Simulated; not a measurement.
# MnS (Fm-3m): energies of magnetic orders, part 3 of 3

Which of a few magnetic orders of MnS (Fm-3m) is lowest at one geometry?

DFT PBE+U (U_eff = 3.9 eV on Mn 3d), scalar-relativistic, plane waves, PAW. Earlier steps stand in the parts before.

## 7. Seeking zero pressure in the chosen order

The COD entry's cell or inner coordinates are ideal or old and differ from later refinements, so a difference from it is no clean test against experiment.

input.yaml reads:

```yaml
crystal:
  lattice:
    - [-2.6543122962, -2.6543122962, 5.3086245924]
    - [-5.3086245924, -2.6543122962, 2.6543122962]
    - [-2.6543122962, -5.3086245924, 2.6543122962]
  atoms:
    - { symbol: Mn, position: [0.0, 0.0, 0.0], spin: 4.92 }
    - { symbol: S, position: [1.25, -0.75, -0.75] }
    - { symbol: Mn, position: [0.5, 0.5, 0.5], spin: -4.92 }
    - { symbol: S, position: [1.75, -0.25, -0.25] }
basis:
  ecutwfc: 420
  ecutrho_ratio: 4
kpoints:
  mp_grid: { grid: [8, 8, 8] }
hamiltonian:
  xc: pbe
  hubbard: { sites: [{ species: Mn, l: d, u_eff: 3.9 }] }
scf:
  occupations: { method: gaussian, width: 0.05 }
  lower_state_search: "off"
output:
  forces: true
  stress: true
  eigenvalues: true
  populations: true
magnetization:
  spin_polarized: true
relax:
  f_tol: 0.01
  max_steps: 30
  cell: { stress_tol: 0.05 }
checkpoint:
  read: start.run
  write: ck
  compress: false
  write_wavefunctions: false
  write_every: 100000
```

It reads its starting density from start.run, saved by an earlier run on this cell.

Started as:

```
> dft run input.yaml --threads 4 --pin off --max-ram 10240MiB --backend cpu --events-out ev --progress --plain --runs-dir out
```

Standard output:

```text
Warning: checkpoint.read: spin seed differs: saved db46e06461ac…, current 733905e61e9c…; the loaded state replaces the seed-built initial guess (but the starting_ns of a DFT+U solve that opens without the state's occupation matrices), so the run may converge into the producing seed's basin, or, where the symmetry group that follows from this deck's starting moments and starting_ns does not hold the saved magnetisation, lose that magnetisation at its first build. Where atoms have moved since the state was saved, this difference can also decide whether moments are moved with them. A self-consistent run of this deck without the state starts from its starting moments and, under a DFT+U term, its starting_ns
Warning: RAYON_NUM_THREADS=4 ignored (pool sized by the plan → 4); use --threads N
basis.fft_grid_basis auto: the FFT boxes are laid along the combinations [[1, 0, -1], [0, 1, -1], [0, 0, 1]] of the cell's own vectors, 3.754, 3.754 and 6.502 Å long. The dense box has 27×27×45 points. Along the cell's own vectors, as sized, it would have 45×45×45, 2.78 times as many. Of the 12 symmetry operations that the crystal satisfies within crystal.symmetry.tolerance (time reversal apart; of a slab, those that keep its plane) the dense box along the cell's own vectors carries 12, and the one as laid loses 8 of those. basis.fft_grid_basis: typed keeps the cell's own vectors: state it where this run's energies or levels are differenced outside the engine with another run's, or held beside a run that keeps those vectors.
Mn: projections on atomic orbitals take those of the free atom [Ne] 3s2 3p6 3d5 4s2, of charge +0.00 (hamiltonian.pseudopotentials.projection_atoms); the dataset's partial waves leave at most 9.0e-7 of an orbital's norm unspanned inside its sphere
S: projections on atomic orbitals take those of the free atom [Ne] 3s2 3p4, of charge +0.00 (hamiltonian.pseudopotentials.projection_atoms); the dataset's partial waves leave at most 1.6e-7 of an orbital's norm unspanned inside its sphere
Engine: dft, x86_64-unknown-linux-gnu
Pseudopotentials: kind: paw
Pseudopotential: Mn, paw, valence charge 15, recommended cutoff 420 eV (normal), Mn.paw
Pseudopotential: S, paw, valence charge 6, recommended cutoff 420 eV (normal), S.paw
Functional definition: PBE
  parameter kappa = 0.804
  parameter beta = 0.06672455060314922
  exchange = pbe_x(kappa = kappa, mu = beta*pi^2/3)
  correlation = pbe_c(beta = beta)
Crystal: 4 atoms, lattice volume = 74.802 Å³
Basis set: ecut = 420 eV, 1443 PW (Γ), FFT grids on a1−a3, a2−a3, a3, exchange–correlation on 54×54×90 points (8 copies of the dense FFT grid, shifted against one another)
Bands: 32, of which v1, the nominal top of the filled ones, is band 21 counted from 1 (20 counted from 0)
Symmetry: 12 space group operations
Space group: R-3m (ITA 166), of the structure as read, at distance tolerance 4.2e-5 Å
Magnetic group: BNS 166.102 (UNI 1332), of the structure as read, at distance tolerance 4.2e-5 Å
k-points: 65 of 512
Non-local potential: Mn, projectors of the file, l = 0: 3, l = 1: 2, l = 2: 3, l = 3: 1
Non-local potential: S, projectors of the file, l = 0: 2, l = 1: 2, l = 2: 2
PAW form: soft (Blöchl's): semilocal exchange-correlation on the pseudo side does not see the compensation charge
PAW one-centre angular grid: Mn, 590 points (default); XC on 64 Gauss nodes
PAW one-centre angular grid: S, 110 points (default); XC on 64 Gauss nodes
Initial density: read from a saved state, or passed on in memory by an earlier SCF of this step, an earlier step, the calling program or the single point that the run made first
Starting moments: Σ|m| = 9.84 μB on 2 of 4 sites; this step starts from the density that it was given
Initial wavefunctions: pseudopotential atomic-orbital guess
Functional: x = pbe(κ = 0.804, μ = 0.2195149727645171), c = pbe(β = 0.06672455060314922)
the translation (0.5, 0.5, 0.5) carries every atom to within crystal.symmetry.tolerance of an atom of its element with the starting moment reversed, but both spin channels are solved: the run starts from a saved state that isn't shown to keep it, or this solve from the single point that its walk made first
iter 1 solved again at ethr=3.80e-8 eV; its pass at ethr=3.10e-3 eV (dr2=1.59e-5 eV) is discarded
SCF iter   1: F=—  HF=-9602.357444 eV  |F-HF|=—  |Δ(HF+E_count)|=         —  Δρ=5.62e-6 (↑5.61e-6 ↓5.62e-6)  dr2=8.17e-8  dr2_m=7.27e-10  M=0.000 μB ∫|m|=9.539 μB  β_m=0.30  ethr=3.80e-8  ⟨swp⟩=3.0  Hψ=27302  notcnv=0
preconditioner: auto → Resta (q_TF=auto, 2.478 Å⁻¹)  ε∞=5.8  [insulator: Δε(μ)=2.195 eV  Ē_g=10.032 eV  σ=0.050 eV  W_gap=1.00  n_scr=22 (ndim 8)  ℏωp=21.9 eV  f_vac=0.000  D(μ)=0.00/eV (n_scr^D=0)  ε∞_Penn≈5.8]
spin=Collinear: Resta preconditioning applied to the charge; magnetization (m = ρ↑ − ρ↓) channel mixes plain (no charge-response kernel on spin).
SCF iter   2: F=-9602.357444 eV  HF=-9602.357444 eV  |F-HF|=2.37e-8  |Δ(HF+E_count)|=   1.95e-8  Δρ=4.07e-6 (↑4.06e-6 ↓4.07e-6)  dr2=4.90e-8  dr2_m=3.75e-10  M=0.000 μB ∫|m|=9.539 μB  ethr=1.94e-10  ⟨swp⟩=6.1  Hψ=16537  notcnv=0
SCF 1 converged in 2 iterations: F = -9602.357444 eV  dr2 = 4.90e-8
relax step   1: F+E_penalty+E_count = -9602.35744365 eV  Δ(F+E_penalty+E_count) = +0.000e0 eV  max|allowed force component| = 4.702e-9 eV/Å  Δτ_max = 0.0000 Å  P = -1.296 GPa  Ω = 74.802 Å³  (2 SCF iters, dr2 threshold 1.00e-7 eV, accepted)
[... 13 lines left out ...]
relax step   2: F+E_penalty+E_count = -9602.36370797 eV  Δ(F+E_penalty+E_count) = -6.264e-3 eV  max|allowed force component| = 2.611e-7 eV/Å  Δτ_max = 0.0000 Å  P = +0.067 GPa  Ω = 73.396 Å³  energy of the carried Pulay correction = +3.503e-4 eV  (5 SCF iters, dr2 threshold 4.00e-7 eV, accepted)
[... 10 lines left out ...]
relax step   3: F+E_penalty+E_count = -9602.36381172 eV  Δ(F+E_penalty+E_count) = -1.037e-4 eV  max|allowed force component| = 3.056e-7 eV/Å  Δτ_max = 0.0000 Å  P = +0.011 GPa  Ω = 73.455 Å³  energy of the carried Pulay correction = +3.355e-4 eV  (4 SCF iters, dr2 threshold 1.28e-7 eV, accepted)
[... 13 lines left out ...]
relax step   4: F+E_penalty+E_count = -9602.36346063 eV  Δ(F+E_penalty+E_count) = +3.511e-4 eV  max|allowed force component| = 2.964e-7 eV/Å  Δτ_max = 0.0000 Å  P = +0.013 GPa  Ω = 73.455 Å³  stress off target by 2.56e-2 GPa  SCF on the basis re-selected at this cell (its energy is not comparable with the rows above)  (6 SCF iters)
basis re-selected at this cell: Δ(F+E_penalty+E_count) = +3.511e-4 eV, ΔP = +0.002 GPa vs the last step (what re-selecting the basis moved, of the pressure what is left beyond the Pulay correction that the steps carried, after the strain that the cell walked since its last selection, with what the two solves' SCF thresholds leave and, on support functions, any second-order correction that the steps lacked; it is no measure of the basis error at this ecutwfc). The dense FFT grid was sized anew with the basis: this SCF ran on 25×25×45 points, the steps before it on 27×27×45, so part of this shift can come from that change (see relax.cell in the input reference). This SCF's stress stands 2.56e-2 GPa from its target on what of the cell is left free (relax.cell.stress_tol is 5.00e-2 GPa) and its largest allowed force component is 2.96e-7 eV/Å (relax.f_tol is 1.00e-2 eV/Å): within both
SCF converged after 6 iterations
Magnetization: 0.0000 μB (21.0000 up, 21.0000 down)
Absolute magnetization: 9.5151 μB (∫|ρ↑−ρ↓|, with the PAW one-centre terms)
Spin contamination: 4.9392 ħ² per cell (⟨S²⟩ above its minimum at these occupations)
Per-site moments (μB) at R_I (Å): [(4.453015755424813, 1.0882975492771072), (3.916739156755995e-9, 1.0882975249165299), (-4.453015695900645, 1.0882975249165299), (3.916739186777269e-9, 1.08829752491653)]
Free energy (F): -9602.363461 eV
Harris-Foulkes:  -9602.363461 eV  (|F-HF|=1.82e-12)
Internal energy: -9602.363461 eV  (E = F + TS)
E sigma→0 (E₀):  -9602.363461 eV
Fermi energy:    10.020006 eV
--- Per-component energies (eV) ---
  E_band       = -640.038149
  E_kinetic    = 808.534536
  E_local      = -4980.392786  (includes V_loc(G=0)·N_el)
  E_nonlocal   = 563.634916
  E_hartree    = 2036.467036
  E_xc         = -415.283504
  E_vxc        = -457.344667  (∫ρ·V_xc dr)
  E_hubbard    = 1.157716  (on-site DFT+U / exact-exchange correction)
  E_vhub       = -18.254371  (the Hubbard potential's part of the band-sum identity)
  E_paw        = -3815.539272  (= ΣΔE_a)
  E_vpaw       = -629.149966  (= ΣTr[D̂ρ^β])
  E_aug_tail   = -0.000015  (compensation charges beyond the density's cutoff)
  E_ewald      = -3800.942089
  E_smearing   = -0.000000  (= −TS)
  E_closure    = -0.000000  (closes the sum)
  Σ components = -9602.363461   (vs F -9602.363461, Δ=0.00e0)
--- Forces (eV/Å), atoms counted from 1 ---
  atom   1  Mn     0.00000000     0.00000000     0.00000000
  atom   2  S     -0.00000030    -0.00000030     0.00000030
  atom   3  Mn    -0.00000000     0.00000000    -0.00000000
  atom   4  S      0.00000030     0.00000030    -0.00000030
  max |Σ_I F_I| component: 5.29e-23 eV/Å
--- Stress (GPa, compression-positive) ---
        0.012618      -0.013027       0.013027
       -0.013027       0.012618       0.013027
        0.013027       0.013027       0.012618
  P = ⅓ Tr σ = 0.0126 GPa (0.126 kbar)
--- Band table (eV; the first three rows and the last of 130) ---
  k-point 0 ↑: bands = ["-72.5934", "-67.6592", "-41.3380", "-41.3311", "-41.3311", "-36.4924", "-36.4902", "-36.4902", "-4.2441", "-2.9742", "2.9625", "3.8060", "3.8060", "4.3804", "4.3804", "5.0246", "8.0703", "8.0703", "8.2141", "8.2141", "8.2686", "11.7395", "12.2557", "12.2557", "12.3461", "12.8171", "12.9709", "12.9709", "15.4339", "15.4339", "18.6062", "18.7587"]
[... 3 lines left out ...]
Occupation matrices written to <dir>
--- Relaxed structure (3 steps of the walk, 3 accepted, 1 SCFs on fresh bases) ---
  F+E_penalty+E_count = -9602.36346063 eV   max|allowed force component| = 2.964e-7 eV/Å   (the final SCF, on the basis selected at the relaxed cell)
  cell:  # Å, volume = 73.4547 Å³
    - [-2.6218392004115563, -2.6218392004115563, 5.265607024477547]
    - [-5.265607024477547, -2.6218392004115563, 2.6218392004115563]
    - [-2.6218392004115563, -5.265607024477547, 2.6218392004115563]
  atoms:
    - { symbol: Mn, position: [1.5581825329477083e-25, -4.67454759914545e-25, 7.790912673596726e-25] }
    - { symbol: S, position: [1.2499999971785591, -0.7500000028214406, -0.7500000028214406] }
    - { symbol: Mn, position: [0.5000000000000002, 0.4999999999999999, 0.4999999999999999] }
    - { symbol: S, position: [1.7500000028214409, -0.24999999717855942, -0.24999999717855942] }
--- Löwdin populations: 4 sites ---
  site symbol       q [e]    m [muB]
     0     Mn     13.8506     4.6983
     1      S      7.0162     0.0000
     2     Mn     13.8506    -4.6983
     3      S      7.0162     0.0000
  spilling = 0.006344 (of n_electrons = 42.000000)
```

Run time: 37 s. Hardware: 4 threads of AMD EPYC (Zen 3), shared host; peak memory 0.7 GiB.

The steps of the relaxation:

| step | energy from step 1 (meV/atom) | largest force component (eV/Å) | pressure (GPa) | volume (Å³/atom) |
| --- | --- | --- | --- | --- |
| 1 | 0.0 | 0.000 | -1.30 | 18.701 |
| 2 | -1.6 | 0.000 | 0.07 | 18.349 |
| 3 | -1.6 | 0.000 | 0.01 | 18.364 |
| 4 | -1.5 | 0.000 | 0.01 | 18.364 |

Step 1 is the start. Step 4 repeats the geometry before it on a plane-wave basis chosen anew for the final cell, which shifts the energy by +0.1 meV/atom. The run keeps the 12 symmetry operations that it found, so it can't reach a distortion that breaks them.

Result: volume 18.364 Å³/atom, pressure 0.01 GPa, mesh gap 2.23 eV, moments in the atoms' spheres Mn 4.45, -4.45 μB.

## 8. Summary of results

This closing draws on all 3 parts.

| quantity | value |
| --- | --- |
| orders tried | 3 |
| lowest | antiferromagnetic, propagation vector (1/2, 1/2, -1/2) |
| largest moment there | 4.47 μB |
| next above it | antiferromagnetic, propagation vector (1, 0, 0), 14.0 meV/atom |
| volume in the chosen order | 18.36 Å³/atom at 0.01 GPa |

What this shows: Of the orders that kept their pattern, the lowest is: antiferromagnetic, propagation vector (1/2, 1/2, -1/2). The next lies 14.0 meV/atom higher. Under stress at this geometry, and so lower once relaxed: antiferromagnetic, propagation vector (1/2, 1/2, -1/2) (-1.3 GPa). Only these orders were tried, at zero temperature; the one found in experiment may not be among them. Open d and f shells can converge to several self-consistent states; these numbers belong to the ones reached here.
